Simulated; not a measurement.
# GaNH₄: inputs that go wrong

3 inputs were typed for GaNH₄. Each is run as it stands; the log then has to tell whether the result can be used.

The runs use an electronic-structure code, Gaussian basis; the settings change from run to run.

## Step 1: The relaxed structure

The structure was relaxed beforehand with PBE0-D4 in a triple-zeta def2 set.

SMILES `[NH2][GaH2]`, 6 atoms, charge 0, spin multiplicity 1.

Atoms are counted from 1 here; the program's logs count them from 0.

Bond lengths: N1–Ga2 1.813 Å, N1–H3 1.006 Å, N1–H4 1.006 Å, Ga2–H5 1.561 Å, Ga2–H6 1.561 Å. Angles: Ga2–N1–H3 124.1°, Ga2–N1–H4 124.0°, H3–N1–H4 111.9°, N1–Ga2–H5 116.7°, N1–Ga2–H6 116.7°, H5–Ga2–H6 126.5°.

Geometry (Å):

```mol
GaH4N
  3D, bonds by distance, orders not assigned

  6  5  0  0  0  0  0  0  0  0999 V2000
   -0.0102   -0.9520    0.0456 N   0  0
    0.0093    0.8591   -0.0412 Ga  0  0
    0.2629   -1.5550   -0.7114 H   0  0
   -0.2956   -1.4737    0.8566 H   0  0
    0.4835    1.4929   -1.3868 H   0  0
   -0.4498    1.6287    1.2372 H   0  0
  1  2  8  0
  1  3  8  0
  1  4  8  0
  2  5  8  0
  2  6  8  0
M  END
```

## Step 2: Attempt 1

Contents of in.yaml:

```yaml
crystal:
  periodic: [false, false, false]
  atoms:
    - {symbol: N, position_ang: [-0.007168, -0.666368, 0.027371]}
    - {symbol: Ga, position_ang: [0.005563, 0.601338, -0.028838]}
    - {symbol: H, position_ang: [0.184021, -1.088500, -0.426834]}
    - {symbol: H, position_ang: [-0.206938, -0.884212, 0.513954]}
    - {symbol: H, position_ang: [0.338482, 1.045031, -0.832100]}
    - {symbol: H, position_ang: [-0.269903, 0.977211, 0.866049]}
basis:
  gaussian: {orbitals: "6-31G*"}
hamiltonian: {xc: {name: B97M-V}}
output: {forces: true}
```

Launch:

```console
dft run in.yaml --threads 4 --pin off --events-out ev --progress --plain --max-ram 10444MiB
```

What it wrote, cut to the lines that bear on the results:

```text
Functional definition: B97M-V
  name "B97M-V"
  cite "Mardirossian & Head-Gordon, J. Chem. Phys. 142, 074111 (2015) doi:10.1063/1.4907719"
  cite "Becke, J. Chem. Phys. 107, 8554 (1997) doi:10.1063/1.475007"
  cite "Vydrov & Van Voorhis, J. Chem. Phys. 133, 244103 (2010) doi:10.1063/1.3521275"
  # Of w^i u^j: cxij and so on, Table III.
[...]
  gx(w, u) = cx00 + cx01*u + cx02*u^2 + (cx10 + cx11*u)*w
  gss(w, u) = css00 + css02*u^2 + css10*w + (css32*w^3 + css42*w^4)*u^2
  gos(w, u) = cos00 + cos01*u + cos03*u^3 + cos10*w + cos32*w^3*u^2
[...]
      + integral(e_c_pw_mod_opposite_spin*gos(b97_w_opposite, b97_u_opposite)) + vv10(b, c)
756 factors; their error is unknown
[...]
mean field -53871.02367315 eV, -1979.7236048971 hartree, gradient 6.5e-5 eV, S^2 0.000000; 0 other end points of the search recorded, 0 dependent functions left out
[...]
reference -53871.02374454 eV, -1979.7236075206 hartree; 21, 21 occupied and 37, 37 virtual orbitals, 756 factors
Total energy: -53871.02374454 eV, -1979.7236075206 hartree
Atom 0 at    -0.007168    -0.666368     0.027371 Å, force    18.307992    20.170557   -45.049833 eV/Å
Atom 1 at     0.005563     0.601338    -0.028838 Å, force    -2.627735    31.649388    -0.604063 eV/Å
Atom 2 at     0.184021    -1.088500    -0.426834 Å, force    17.532492   -40.004702   -41.962684 eV/Å
Atom 3 at    -0.206938    -0.884212     0.513954 Å, force   -36.699336   -42.172179    89.846305 eV/Å
Atom 4 at     0.338482     1.045031    -0.832100 Å, force    12.575689    17.493038   -30.755068 eV/Å
Atom 5 at    -0.269903     0.977211     0.866049 Å, force    -9.089101    12.863897    28.525343 eV/Å
Dipole moment:    -0.014201    -0.413112    -0.012475 e Å
```

Wall time 0.75 s (4 threads of AMD EPYC 9R45, shared host).

What is wrong: The run converged, but a converged run isn't a right one. The geometry is squeezed well below its size. The shortest distance is 0.57 Å (N1–H4), against 1.01 Å in the relaxed molecule. Its energy is no property of the relaxed molecule. To mend it, use the relaxed coordinates.

## Step 3: Attempt 2

Contents of in.yaml:

```yaml
crystal:
  periodic: [false, false, false]
  atoms:
    - {symbol: N, position_ang: [-0.038768, -0.684025, 0.085244]}
    - {symbol: Ga, position_ang: [-0.039004, 0.576496, 0.005500]}
    - {symbol: H, position_ang: [0.116619, -1.078921, -0.530697]}
    - {symbol: H, position_ang: [-0.178085, -1.096434, 0.541942]}
    - {symbol: H, position_ang: [0.248801, 0.966601, -0.987050]}
    - {symbol: H, position_ang: [-0.354058, 1.204209, 0.639584]}
basis:
  gaussian: {orbitals: def2-mTZVP}
hamiltonian: {xc: {name: B2PLYP}, pseudopotentials: {relativity: scalar}}
```

Launched as before.

What it wrote, cut to the lines that bear on the results:

```text
Functional definition: B2PLYP
  name "B2PLYP"
  cite "Grimme, J. Chem. Phys. 124, 034108 (2006) doi:10.1063/1.2148954"
  cite "Becke, Phys. Rev. A 38, 3098 (1988) doi:10.1103/PhysRevA.38.3098"
  cite "Lee, Yang & Parr, Phys. Rev. B 37, 785 (1988) doi:10.1103/PhysRevB.37.785"
[...]
631 factors; integrals over basis functions are off by at most 7.8e-4 eV
[...]
mean field -54296.26059380 eV, -1995.3507734950 hartree, gradient 1.9e-6 eV, S^2 0.000000; 0 other end points of the search recorded, 0 dependent functions left out
10 core orbitals not correlated: weight in the atoms' cores, before any rotation towards them, 0.999 or more for the frozen orbitals, at most 0.000 for the correlated occupied ones
reference -54296.26072300 eV, -1995.3507782430 hartree; 11, 11 occupied and 46, 46 virtual orbitals, 631 factors
second order -13.23665125 eV of doubles, -0.00000000 eV of singles
Total energy: -54299.83461884 eV, -1995.4821164925 hartree
Relativity: scalar
```

It took 0.4 s on 4 threads of AMD EPYC 9R45, shared host.

**Diagnosis.** It ended without an error, which proves nothing about the input. The geometry is squeezed well below its size. The shortest distance is 0.63 Å (N1–H4), against 1.01 Å in the relaxed molecule. Its coordinates are also moved off the relaxed structure. Its energy is no property of the relaxed molecule. To mend it, use the relaxed coordinates.

## Step 4: Attempt 3

Contents of in.yaml:

```yaml
crystal:
  periodic: [false, false, false]
  atoms:
    - {symbol: N, position_ang: [-0.148774, -1.069043, -0.121262]}
    - {symbol: Ga, position_ang: [0.107804, 0.673453, -0.116952]}
    - {symbol: H, position_ang: [0.266458, -1.424071, -0.666582]}
    - {symbol: H, position_ang: [-0.203099, -1.431424, 0.718563]}
    - {symbol: H, position_ang: [0.540278, 1.420912, -1.677226]}
    - {symbol: H, position_ang: [-0.308399, 1.813252, 1.325739]}
basis:
  gaussian: {orbitals: x2c-TZVPPall}
hamiltonian: {xc: {name: wPBEh}}
accuracy: high
relax: {f_tol: 0.001, max_steps: 2}
```

Same command.

What it wrote:

```text
Functional definition: wPBEh
  name "wPBEh"
  cite "Heyd, Scuseria & Ernzerhof, J. Chem. Phys. 118, 8207 (2003) doi:10.1063/1.1564060"
  cite "Krukau, Vydrov, Izmaylov & Scuseria, J. Chem. Phys. 125, 224106 (2006) doi:10.1063/1.2404663"
  cite "Heyd & Scuseria, J. Chem. Phys. 120, 7274 (2004) doi:10.1063/1.1668634"
  cite "Ernzerhof & Perdew, J. Chem. Phys. 109, 3313 (1998) doi:10.1063/1.476928"
  cite "Perdew, Burke & Ernzerhof, Phys. Rev. Lett. 77, 3865 (1996) doi:10.1103/PhysRevLett.77.3865"
  parent pbe
  parameter a = 0.25
  parameter omega = 0.11/bohr
  exchange = wpbe_x - a*pbe_x_sr(omega) + a*exact_x_sr(omega)
  correlation = pbe_c
2392 factors; integrals over basis functions are off by at most 2.9e-9 eV
95 factors; integrals over basis functions are off by at most 5.4e-10 eV
mean field evaluation 1: about -54430.1262 eV, gradient 7.8e1 eV
mean field evaluation 2: about -54389.0756 eV, gradient 1.3e2 eV
mean field evaluation 4: about -54440.3330 eV, gradient 6.4e0 eV
mean field evaluation 8: about -54440.4286 eV, gradient 3.8e-1 eV
mean field evaluation 16: about -54440.4290 eV, gradient 4.7e-5 eV
mean field -54440.42899422 eV, -2000.6488644894 hartree, gradient 4.4e-8 eV, S^2 0.000000; 0 other end points of the search recorded, 0 dependent functions left out
the calculation of the forces begins
reference -54440.42899752 eV, -2000.6488646107 hartree; 21, 21 occupied and 114, 114 virtual orbitals, 2392 factors
relax step   1: F+E_penalty+E_count = -54440.42899422 eV  Δ(F+E_penalty+E_count) = +0.000e0 eV  max|allowed force component| = 1.697e1 eV/Å  Δτ_max = 0.0000 Å  (30 SCF iters, accepted)
these checks for a lower state are left out or cut short: starts, cluster_reference, orbital_swaps, neighbouring_geometries, increment
2415 factors; integrals over basis functions are off by at most 3.8e-9 eV
95 factors; integrals over basis functions are off by at most 5.0e-10 eV
mean field -54443.68409342 eV, -2000.7684871788 hartree, gradient 5.7e-8 eV, S^2 0.000000; 0 other end points of the search recorded, 0 dependent functions left out
the calculation of the forces begins
reference -54443.68409680 eV, -2000.7684873028 hartree; 21, 21 occupied and 114, 114 virtual orbitals, 2415 factors
relax step   2: F+E_penalty+E_count = -54443.68409342 eV  Δ(F+E_penalty+E_count) = -3.255e0 eV  max|allowed force component| = 1.400e0 eV/Å  Δτ_max = 0.1997 Å  (40 SCF iters, accepted)
Error: geometry relaxation did not converge after 2 steps: max|allowed force component| = 1.40e0 eV/Å (threshold 1.0e-3). Raise `relax.max_steps` over both its present limit and 2, loosen `relax.f_tol`, or start from a geometry closer to equilibrium. Where this run's directory can be resumed (`checkpoint.write`), a resume goes on for up to `relax.max_steps` more
```

Run time: 5.5 s. Hardware: 4 threads of AMD EPYC 9R45, shared host; peak memory 0.55 GiB.

Diagnosis: It stopped unconverged. The relaxation is allowed too few steps for its threshold. The start was also shaken off the relaxed geometry, so there is far to go. To mend it, raise relax.max_steps.

## Step 5: How the tries ended

```
attempt               level          ended                                                      cause    time
      1       B97M-V/6-31G*      converged               the geometry is squeezed well below its size  0.75 s
      2   B2PLYP/def2-mTZVP      converged               the geometry is squeezed well below its size   0.4 s
      3  wPBEh/x2c-TZVPPall  not converged  the relaxation is allowed too few steps for its threshold   5.5 s
```

In words: 2 converged, 1 not converged. The dangerous case is the input that converges on a wrong geometry, charge, spin, basis or grid: often only a look at the input shows it.
